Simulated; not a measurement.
# AlGeF (singlet): PBE, r2SCAN, PBE0, B3LYP, wB97M-V, B2PLYP, RKS PBE0 over vertical spin and charge gaps and displaced geometries, cc-pVDZ

How well do these functionals follow the top wave-function level for AlGeF (singlet) over vertical spin and charge gaps and displaced geometries?

Method: cc-pVDZ, all electrons in the functionals, frozen cores in the correlation of double hybrids and RPA; program: unnamed code, Gaussian basis.

Plan: PBE, r2SCAN, PBE0, B3LYP, wB97M-V, B2PLYP, RKS PBE0, at charge 0, singlet; charge 0, triplet; charge 1, doublet; displaced geometry v1; displaced geometry v2 (not every functional at every point).

24 further runs of the same task are left out: 6 for a known fault of the program, 7 that didn't finish, 11 set aside as unsound or not needed.

### 1 The system

The geometry is a PBE0/def2-TZVP stationary point (not a proven minimum). No spin-orbit coupling is included. The filled d shell of Ge may be among the frozen orbitals whatever the setting's name suggests; the logs give the count.

3 atoms, charge 0, spin multiplicity 1.

Atoms are counted from 1 here; the program's logs count them from 0.

Bond lengths: Al1–Ge2 2.422 Å, Al1–F3 1.649 Å. Angles: Ge2–Al1–F3 180.0°.

No dispersion term is added; wB97M-V holds VV10 nonlocal correlation. B3LYP takes the VWN-RPA correlation.

The geometry shown and the zero of energy belong to the point charge 0, singlet. The yardstick, UCCSD(T), and other wave-function levels (R restricted, U unrestricted, valence and pair active spaces) come from earlier runs.

### 2 PBE, charge 0, singlet

in.yaml

```yaml
crystal:
  periodic: [false, false, false]
  atoms:
    - {symbol: Al, position_ang: [0.000000, 0.000000, 0.257800]}
    - {symbol: Ge, position_ang: [0.000000, 0.000000, -2.164500]}
    - {symbol: F, position_ang: [0.000000, 0.000000, 1.906700]}
basis:
  gaussian: {orbitals: cc-pVDZ}
magnetization: {spin_polarized: true, initial_magnetization: 0}
hamiltonian: {xc: {name: PBE}}
output: {orbitals: {seedname: orbitals}}
```

Started as:

```console
> dft run in.yaml --threads 1 --pin off --events-out ev --progress --plain --max-ram 2393MiB
```

The log of the run, cut to the lines that bear on the results:

```text
Functional definition: PBE
  name "PBE"
  cite "Perdew, Burke & Ernzerhof, Phys. Rev. Lett. 77, 3865 (1996) doi:10.1103/PhysRevLett.77.3865"
  parent pbe
[...]
764 factors; their error is unknown
[...]
mean field -65816.72118847 eV, -2418.7198915002 hartree, gradient 1.5e-5 eV, S^2 1.004939; 11 other end points of the search recorded, 0 dependent functions left out
reference -65816.72122165 eV, -2418.7198927195 hartree; 27, 27 occupied and 32, 32 virtual orbitals, 764 factors
Total energy: -65816.72122165 eV, -2418.7198927195 hartree
```

Wall time 14 s (1 thread of Arm Neoverse V2, shared host).

From the report: ⟨S²⟩ of the determinant 1.005 (pure singlet: 0.00). The determinant is far from a pure spin state, so its energy mixes those of several spin states (harmless only where they are near-degenerate, as at dissociation).

### 3 PBE, charge 0, triplet

in.yaml, as its differences from that of step 2:

```diff
@@ -8,3 +8,3 @@
   gaussian: {orbitals: cc-pVDZ}
-magnetization: {spin_polarized: true, initial_magnetization: 0}
+magnetization: {spin_polarized: true, initial_magnetization: 2}
 hamiltonian: {xc: {name: PBE}}
```

Same command.

The log of the run, cut to the lines that bear on the results:

```text
Functional definition: PBE
  name "PBE"
  cite "Perdew, Burke & Ernzerhof, Phys. Rev. Lett. 77, 3865 (1996) doi:10.1103/PhysRevLett.77.3865"
  parent pbe
[...]
764 factors; their error is unknown
[...]
mean field -65816.95190500 eV, -2418.7283701765 hartree, gradient 8.9e-5 eV, S^2 2.002670; 0 other end points of the search recorded, 0 dependent functions left out
reference -65816.95193980 eV, -2418.7283714552 hartree; 28, 26 occupied and 31, 33 virtual orbitals, 764 factors
Total energy: -65816.95193980 eV, -2418.7283714552 hartree
```

Run time: 1.6 s. Hardware: 1 thread of Arm Neoverse V2, shared host.

From the report: ⟨S²⟩ of the determinant 2.003 (pure triplet: 2.00).

From charge 0, singlet: -0.231 eV.

### 4 PBE, charge 1, doublet

in.yaml, as its differences from that of step 3:

```diff
@@ -8,3 +8,4 @@
   gaussian: {orbitals: cc-pVDZ}
-magnetization: {spin_polarized: true, initial_magnetization: 2}
+total_charge: 1
+magnetization: {spin_polarized: true, initial_magnetization: 1}
 hamiltonian: {xc: {name: PBE}}
```

The command is unchanged.

The log of the run, cut to the lines that bear on the results:

```text
Functional definition: PBE
  name "PBE"
  cite "Perdew, Burke & Ernzerhof, Phys. Rev. Lett. 77, 3865 (1996) doi:10.1103/PhysRevLett.77.3865"
  parent pbe
[...]
764 factors; their error is unknown
[...]
mean field -65809.10227622 eV, -2418.4399016394 hartree, gradient 1.1e-5 eV, S^2 0.751957; 2 other end points of the search recorded, 0 dependent functions left out
reference -65809.10231321 eV, -2418.4399029988 hartree; 27, 26 occupied and 32, 33 virtual orbitals, 764 factors
Total energy: -65809.10231321 eV, -2418.4399029988 hartree
```

It took 3.1 s on 1 thread of Arm Neoverse V2, shared host.

From the report: ⟨S²⟩ of the determinant 0.752 (pure doublet: 0.75).

From charge 0, singlet: +7.619 eV.

### 5 PBE, displaced geometry v1

in.yaml

```yaml
crystal:
  periodic: [false, false, false]
  atoms:
    - {symbol: Al, position_ang: [-0.015433, -0.009008, 0.279440]}
    - {symbol: Ge, position_ang: [-0.016266, -0.025151, -2.154013]}
    - {symbol: F, position_ang: [0.031698, 0.034159, 1.874573]}
basis:
  gaussian: {orbitals: cc-pVDZ}
magnetization: {spin_polarized: true, initial_magnetization: 0}
hamiltonian: {xc: {name: PBE}}
output: {orbitals: {seedname: orbitals}}
```

Launched as before.

The log of the run, cut to the lines that bear on the results:

```text
Functional definition: PBE
  name "PBE"
  cite "Perdew, Burke & Ernzerhof, Phys. Rev. Lett. 77, 3865 (1996) doi:10.1103/PhysRevLett.77.3865"
  parent pbe
[...]
764 factors; their error is unknown
[...]
mean field -65816.57560598 eV, -2418.7145414425 hartree, gradient 2.7e-6 eV, S^2 1.004926; 11 other end points of the search recorded, 0 dependent functions left out
reference -65816.57563902 eV, -2418.7145426566 hartree; 27, 27 occupied and 32, 32 virtual orbitals, 764 factors
Total energy: -65816.57563902 eV, -2418.7145426566 hartree
```

Wall time 22 s (1 thread of Arm Neoverse V2, shared host).

From the report: ⟨S²⟩ of the determinant 1.005 (pure singlet: 0.00). The determinant is far from a pure spin state, so its energy mixes those of several spin states (harmless only where they are near-degenerate, as at dissociation).

From charge 0, singlet: +0.146 eV.

### 6 PBE, displaced geometry v2

in.yaml

```yaml
crystal:
  periodic: [false, false, false]
  atoms:
    - {symbol: Al, position_ang: [0.084376, 0.005225, 0.252798]}
    - {symbol: Ge, position_ang: [-0.080498, 0.013599, -2.157909]}
    - {symbol: F, position_ang: [-0.003878, -0.018825, 1.905111]}
basis:
  gaussian: {orbitals: cc-pVDZ}
magnetization: {spin_polarized: true, initial_magnetization: 0}
hamiltonian: {xc: {name: PBE}}
output: {orbitals: {seedname: orbitals}}
```

Same command.

The log of the run, cut to the lines that bear on the results:

```text
Functional definition: PBE
  name "PBE"
  cite "Perdew, Burke & Ernzerhof, Phys. Rev. Lett. 77, 3865 (1996) doi:10.1103/PhysRevLett.77.3865"
  parent pbe
[...]
764 factors; their error is unknown
[...]
mean field -65816.72537405 eV, -2418.7200453177 hartree, gradient 2.6e-6 eV, S^2 1.004977; 11 other end points of the search recorded, 0 dependent functions left out
reference -65816.72540771 eV, -2418.7200465547 hartree; 27, 27 occupied and 32, 32 virtual orbitals, 764 factors
Total energy: -65816.72540771 eV, -2418.7200465547 hartree
```

Wall time 22 s (1 thread of Arm Neoverse V2, shared host).

From the report: ⟨S²⟩ of the determinant 1.005 (pure singlet: 0.00). The determinant is far from a pure spin state, so its energy mixes those of several spin states (harmless only where they are near-degenerate, as at dissociation).

From charge 0, singlet: -0.004 eV.

### 7 r2SCAN, charge 0, singlet

in.yaml

```yaml
crystal:
  periodic: [false, false, false]
  atoms:
    - {symbol: Al, position_ang: [0.000000, 0.000000, 0.257800]}
    - {symbol: Ge, position_ang: [0.000000, 0.000000, -2.164500]}
    - {symbol: F, position_ang: [0.000000, 0.000000, 1.906700]}
basis:
  gaussian: {orbitals: cc-pVDZ}
magnetization: {spin_polarized: true, initial_magnetization: 0}
hamiltonian: {xc: {name: r2SCAN}}
output: {forces: true}
```

Launched as before.

The log of the run:

```text
Functional definition: r2SCAN
  name "r2SCAN"
  cite "Furness, Kaplan, Ning, Perdew & Sun, J. Phys. Chem. Lett. 11, 8208 (2020) doi:10.1021/acs.jpclett.0c02405"
  cite "Furness, Kaplan, Ning, Perdew & Sun, J. Phys. Chem. Lett. 11, 9248 (2020) doi:10.1021/acs.jpclett.0c03077"
  parent r2scan
  parameter k0 = 0.174
  parameter k1 = 0.065
  parameter a1 = 4.9479
  exchange = r2scan_x(k0 = k0, k1 = k1, a1 = a1)
  correlation = r2scan_c
764 factors; their error is unknown
mean field evaluation 1: about -65826.2944 eV, gradient 2.5e1 eV
mean field evaluation 2: about -65814.2693 eV, gradient 6.5e1 eV
mean field evaluation 4: about -65827.8732 eV, gradient 7.3e0 eV
mean field evaluation 8: about -65828.4391 eV, gradient 1.3e0 eV
mean field evaluation 16: about -65829.3344 eV, gradient 1.3e-5 eV
mean field evaluation 32: about -65828.4389 eV, gradient 1.1e0 eV
mean field evaluation 64: about -65828.9770 eV, gradient 5.1e0 eV
mean field -65829.33438255 eV, -2419.1834178331 hartree, gradient 6.9e-5 eV, S^2 1.010498; 7 other end points of the search recorded, 0 dependent functions left out
the calculation of the forces begins
reference -65829.33439615 eV, -2419.1834183331 hartree; 27, 27 occupied and 32, 32 virtual orbitals, 764 factors
Total energy: -65829.33439615 eV, -2419.1834183331 hartree
Atom 0 at     0.000000     0.000000     0.257800 Å, force     0.000000    -0.000000    -1.442234 eV/Å
Atom 1 at     0.000000     0.000000    -2.164500 Å, force    -0.000000     0.000000     0.056887 eV/Å
Atom 2 at     0.000000     0.000000     1.906700 Å, force    -0.000000     0.000000     1.385346 eV/Å
Dipole moment:    -0.000000    -0.000000    -0.004034 e Å
```

Run time: 26 s. Hardware: 1 thread of Arm Neoverse V2, shared host.

From the report: ⟨S²⟩ of the determinant 1.010 (pure singlet: 0.00). The determinant is far from a pure spin state, so its energy mixes those of several spin states (harmless only where they are near-degenerate, as at dissociation).

### 8 r2SCAN, charge 0, triplet

in.yaml, as its differences from that of step 7:

```diff
@@ -8,4 +8,3 @@
   gaussian: {orbitals: cc-pVDZ}
-magnetization: {spin_polarized: true, initial_magnetization: 0}
+magnetization: {spin_polarized: true, initial_magnetization: 2}
 hamiltonian: {xc: {name: r2SCAN}}
-output: {forces: true}
```

Same command.

The log of the run, cut to the lines that bear on the results:

```text
Functional definition: r2SCAN
  name "r2SCAN"
  cite "Furness, Kaplan, Ning, Perdew & Sun, J. Phys. Chem. Lett. 11, 8208 (2020) doi:10.1021/acs.jpclett.0c02405"
  cite "Furness, Kaplan, Ning, Perdew & Sun, J. Phys. Chem. Lett. 11, 9248 (2020) doi:10.1021/acs.jpclett.0c03077"
  parent r2scan
[...]
764 factors; their error is unknown
[...]
mean field -65829.52652729 eV, -2419.1904790224 hartree, gradient 7.2e-5 eV, S^2 2.007553; 0 other end points of the search recorded, 0 dependent functions left out
reference -65829.52654130 eV, -2419.1904795372 hartree; 28, 26 occupied and 31, 33 virtual orbitals, 764 factors
Total energy: -65829.52654130 eV, -2419.1904795372 hartree
```

Run time: 5.5 s. Hardware: 1 thread of Arm Neoverse V2, shared host.

From the report: ⟨S²⟩ of the determinant 2.008 (pure triplet: 2.00).

From charge 0, singlet: -0.192 eV.

### 9 r2SCAN, charge 1, doublet

in.yaml, as its differences from that of step 8:

```diff
@@ -8,3 +8,5 @@
   gaussian: {orbitals: cc-pVDZ}
-magnetization: {spin_polarized: true, initial_magnetization: 2}
+total_charge: 1
+magnetization: {spin_polarized: true, initial_magnetization: 1}
 hamiltonian: {xc: {name: r2SCAN}}
+output: {forces: true}
```

Same command.

The log of the run:

```text
Functional definition: r2SCAN
  name "r2SCAN"
  cite "Furness, Kaplan, Ning, Perdew & Sun, J. Phys. Chem. Lett. 11, 8208 (2020) doi:10.1021/acs.jpclett.0c02405"
  cite "Furness, Kaplan, Ning, Perdew & Sun, J. Phys. Chem. Lett. 11, 9248 (2020) doi:10.1021/acs.jpclett.0c03077"
  parent r2scan
  parameter k0 = 0.174
  parameter k1 = 0.065
  parameter a1 = 4.9479
  exchange = r2scan_x(k0 = k0, k1 = k1, a1 = a1)
  correlation = r2scan_c
764 factors; their error is unknown
mean field evaluation 1: about -65808.4903 eV, gradient 6.0e1 eV
mean field evaluation 2: about -65468.3997 eV, gradient 1.6e2 eV
mean field evaluation 4: about -65784.9046 eV, gradient 6.3e1 eV
mean field evaluation 8: about -65821.5242 eV, gradient 2.1e-1 eV
mean field evaluation 16: about -65821.4978 eV, gradient 1.3e-4 eV
mean field evaluation 32: about -65821.3841 eV, gradient 2.9e0 eV
mean field -65821.49782937 eV, -2418.8954298156 hartree, gradient 6.4e-6 eV, S^2 0.754507; 2 other end points of the search recorded, 0 dependent functions left out
the calculation of the forces begins
reference -65821.49784444 eV, -2418.8954303694 hartree; 27, 26 occupied and 32, 33 virtual orbitals, 764 factors
Total energy: -65821.49784444 eV, -2418.8954303694 hartree
Atom 0 at     0.000000     0.000000     0.257800 Å, force     0.000000    -0.000000     0.992105 eV/Å
Atom 1 at     0.000000     0.000000    -2.164500 Å, force    -0.000000     0.000000    -1.530174 eV/Å
Atom 2 at     0.000000     0.000000     1.906700 Å, force    -0.000000     0.000000     0.538069 eV/Å
Dipole moment:     0.000000    -0.000000    -0.278411 e Å
```

Wall time 11 s (1 thread of Arm Neoverse V2, shared host).

From the report: ⟨S²⟩ of the determinant 0.755 (pure doublet: 0.75).

From charge 0, singlet: +7.837 eV.

### 10 r2SCAN, displaced geometry v1

in.yaml

```yaml
crystal:
  periodic: [false, false, false]
  atoms:
    - {symbol: Al, position_ang: [-0.015433, -0.009008, 0.279440]}
    - {symbol: Ge, position_ang: [-0.016266, -0.025151, -2.154013]}
    - {symbol: F, position_ang: [0.031698, 0.034159, 1.874573]}
basis:
  gaussian: {orbitals: cc-pVDZ}
magnetization: {spin_polarized: true, initial_magnetization: 0}
hamiltonian: {xc: {name: r2SCAN}}
output: {forces: true}
```

The command is unchanged.

The log of the run:

```text
Functional definition: r2SCAN
  name "r2SCAN"
  cite "Furness, Kaplan, Ning, Perdew & Sun, J. Phys. Chem. Lett. 11, 8208 (2020) doi:10.1021/acs.jpclett.0c02405"
  cite "Furness, Kaplan, Ning, Perdew & Sun, J. Phys. Chem. Lett. 11, 9248 (2020) doi:10.1021/acs.jpclett.0c03077"
  parent r2scan
  parameter k0 = 0.174
  parameter k1 = 0.065
  parameter a1 = 4.9479
  exchange = r2scan_x(k0 = k0, k1 = k1, a1 = a1)
  correlation = r2scan_c
764 factors; their error is unknown
mean field evaluation 1: about -65826.1655 eV, gradient 2.5e1 eV
mean field evaluation 2: about -65816.4722 eV, gradient 6.0e1 eV
mean field evaluation 4: about -65827.8833 eV, gradient 6.4e0 eV
mean field evaluation 8: about -65828.3135 eV, gradient 1.3e0 eV
mean field evaluation 16: about -65829.2101 eV, gradient 8.8e-3 eV
mean field evaluation 32: about -65829.2094 eV, gradient 9.4e-10 eV
mean field evaluation 64: about -65829.2093 eV, gradient 1.8e-6 eV
mean field evaluation 96: about -65828.3072 eV, gradient 5.7e-5 eV
mean field evaluation 128: about -65828.4554 eV, gradient 9.7e-1 eV
mean field -65829.20937199 eV, -2419.1788237799 hartree, gradient 4.5e-10 eV, S^2 1.010450; 11 other end points of the search recorded, 0 dependent functions left out
the calculation of the forces begins
reference -65829.20938562 eV, -2419.1788242806 hartree; 27, 27 occupied and 32, 32 virtual orbitals, 764 factors
Total energy: -65829.20938562 eV, -2419.1788242806 hartree
Atom 0 at    -0.015433    -0.009008     0.279440 Å, force    -0.080563    -0.079010    -3.543426 eV/Å
Atom 1 at    -0.016266    -0.025151    -2.154013 Å, force    -0.007851    -0.004576     0.143187 eV/Å
Atom 2 at     0.031698     0.034159     1.874573 Å, force     0.088414     0.083586     3.400239 eV/Å
Dipole moment:    -0.009096    -0.006063     0.046854 e Å
```

It took 92 s on 1 thread of Arm Neoverse V2, shared host.

From the report: ⟨S²⟩ of the determinant 1.010 (pure singlet: 0.00). The determinant is far from a pure spin state, so its energy mixes those of several spin states (harmless only where they are near-degenerate, as at dissociation).

From charge 0, singlet: +0.125 eV.

### 11 r2SCAN, displaced geometry v2

in.yaml

```yaml
crystal:
  periodic: [false, false, false]
  atoms:
    - {symbol: Al, position_ang: [0.084376, 0.005225, 0.252798]}
    - {symbol: Ge, position_ang: [-0.080498, 0.013599, -2.157909]}
    - {symbol: F, position_ang: [-0.003878, -0.018825, 1.905111]}
basis:
  gaussian: {orbitals: cc-pVDZ}
magnetization: {spin_polarized: true, initial_magnetization: 0}
hamiltonian: {xc: {name: r2SCAN}}
```

The command is unchanged.

The log of the run, cut to the lines that bear on the results:

```text
Functional definition: r2SCAN
  name "r2SCAN"
  cite "Furness, Kaplan, Ning, Perdew & Sun, J. Phys. Chem. Lett. 11, 8208 (2020) doi:10.1021/acs.jpclett.0c02405"
  cite "Furness, Kaplan, Ning, Perdew & Sun, J. Phys. Chem. Lett. 11, 9248 (2020) doi:10.1021/acs.jpclett.0c03077"
  parent r2scan
[...]
764 factors; their error is unknown
[...]
mean field -65829.33730634 eV, -2419.1835252805 hartree, gradient 7.6e-6 eV, S^2 1.010594; 13 other end points of the search recorded, 0 dependent functions left out
reference -65829.33732002 eV, -2419.1835257832 hartree; 27, 27 occupied and 32, 32 virtual orbitals, 764 factors
Total energy: -65829.33732002 eV, -2419.1835257832 hartree
```

Wall time 75 s (1 thread of Arm Neoverse V2, shared host).

From the report: ⟨S²⟩ of the determinant 1.011 (pure singlet: 0.00). The determinant is far from a pure spin state, so its energy mixes those of several spin states (harmless only where they are near-degenerate, as at dissociation).

From charge 0, singlet: -0.003 eV.

### 12 PBE0, charge 0, singlet

in.yaml

```yaml
crystal:
  periodic: [false, false, false]
  atoms:
    - {symbol: Al, position_ang: [0.000000, 0.000000, 0.257800]}
    - {symbol: Ge, position_ang: [0.000000, 0.000000, -2.164500]}
    - {symbol: F, position_ang: [0.000000, 0.000000, 1.906700]}
basis:
  gaussian: {orbitals: cc-pVDZ}
magnetization: {spin_polarized: true, initial_magnetization: 0}
hamiltonian: {xc: {name: PBE0}}
output: {forces: true, orbitals: {seedname: orbitals}}
```

The command is unchanged.

The log of the run:

```text
Functional definition: PBE0
  name "PBE0"
  cite "Adamo & Barone, J. Chem. Phys. 110, 6158 (1999) doi:10.1063/1.478522"
  cite "Perdew, Burke & Ernzerhof, Phys. Rev. Lett. 77, 3865 (1996) doi:10.1103/PhysRevLett.77.3865"
  parent pbe
  parameter a = 0.25
  parameter kappa = 0.804
  parameter beta = 0.06672455060314922
  exchange = (1 - a)*pbe_x(kappa = kappa, mu = beta*pi^2/3) + a*exact_x
  correlation = pbe_c(beta = beta)
638 factors; integrals over basis functions are off by at most 7.2e-4 eV
mean field evaluation 1: about -65816.0104 eV, gradient 2.4e1 eV
mean field evaluation 2: about -65810.4997 eV, gradient 4.8e1 eV
mean field evaluation 4: about -65817.8756 eV, gradient 2.0e0 eV
mean field evaluation 8: about -65817.9364 eV, gradient 6.4e-2 eV
mean field evaluation 16: about -65817.9364 eV, gradient 4.1e-5 eV
mean field evaluation 32: about -65817.9007 eV, gradient 4.8e-1 eV
mean field evaluation 64: about -65818.4254 eV, gradient 4.2e0 eV
mean field -65818.66020416 eV, -2418.7911490128 hartree, gradient 1.9e-5 eV, S^2 1.006639; 5 other end points of the search recorded, 0 dependent functions left out
the calculation of the forces begins
reference -65818.66022954 eV, -2418.7911499454 hartree; 27, 27 occupied and 32, 32 virtual orbitals, 638 factors
Total energy: -65818.66022954 eV, -2418.7911499454 hartree
Atom 0 at     0.000000     0.000000     0.257800 Å, force    -0.000000    -0.000000    -1.351715 eV/Å
Atom 1 at     0.000000     0.000000    -2.164500 Å, force     0.000000    -0.000000     0.001977 eV/Å
Atom 2 at     0.000000     0.000000     1.906700 Å, force    -0.000000     0.000000     1.349738 eV/Å
Dipole moment:    -0.000000    -0.000000    -0.033598 e Å
```

Wall time 11 s (1 thread of Arm Neoverse V2, shared host).

From the report: ⟨S²⟩ of the determinant 1.007 (pure singlet: 0.00). The determinant is far from a pure spin state, so its energy mixes those of several spin states (harmless only where they are near-degenerate, as at dissociation).

### 13 PBE0, charge 0, triplet

in.yaml, as its differences from that of step 12:

```diff
@@ -8,4 +8,4 @@
   gaussian: {orbitals: cc-pVDZ}
-magnetization: {spin_polarized: true, initial_magnetization: 0}
+magnetization: {spin_polarized: true, initial_magnetization: 2}
 hamiltonian: {xc: {name: PBE0}}
-output: {forces: true, orbitals: {seedname: orbitals}}
+output: {orbitals: {seedname: orbitals}}
```

The command is unchanged.

The log of the run, cut to the lines that bear on the results:

```text
Functional definition: PBE0
  name "PBE0"
  cite "Adamo & Barone, J. Chem. Phys. 110, 6158 (1999) doi:10.1063/1.478522"
  cite "Perdew, Burke & Ernzerhof, Phys. Rev. Lett. 77, 3865 (1996) doi:10.1103/PhysRevLett.77.3865"
  parent pbe
[...]
638 factors; integrals over basis functions are off by at most 7.2e-4 eV
[...]
mean field -65818.90179982 eV, -2418.8000274893 hartree, gradient 2.6e-5 eV, S^2 2.003810; 0 other end points of the search recorded, 0 dependent functions left out
reference -65818.90182657 eV, -2418.8000284723 hartree; 28, 26 occupied and 31, 33 virtual orbitals, 638 factors
Total energy: -65818.90182657 eV, -2418.8000284723 hartree
```

Run time: 2.8 s. Hardware: 1 thread of Arm Neoverse V2, shared host.

From the report: ⟨S²⟩ of the determinant 2.004 (pure triplet: 2.00).

From charge 0, singlet: -0.242 eV.

(Part 1 of 3 ends here.)
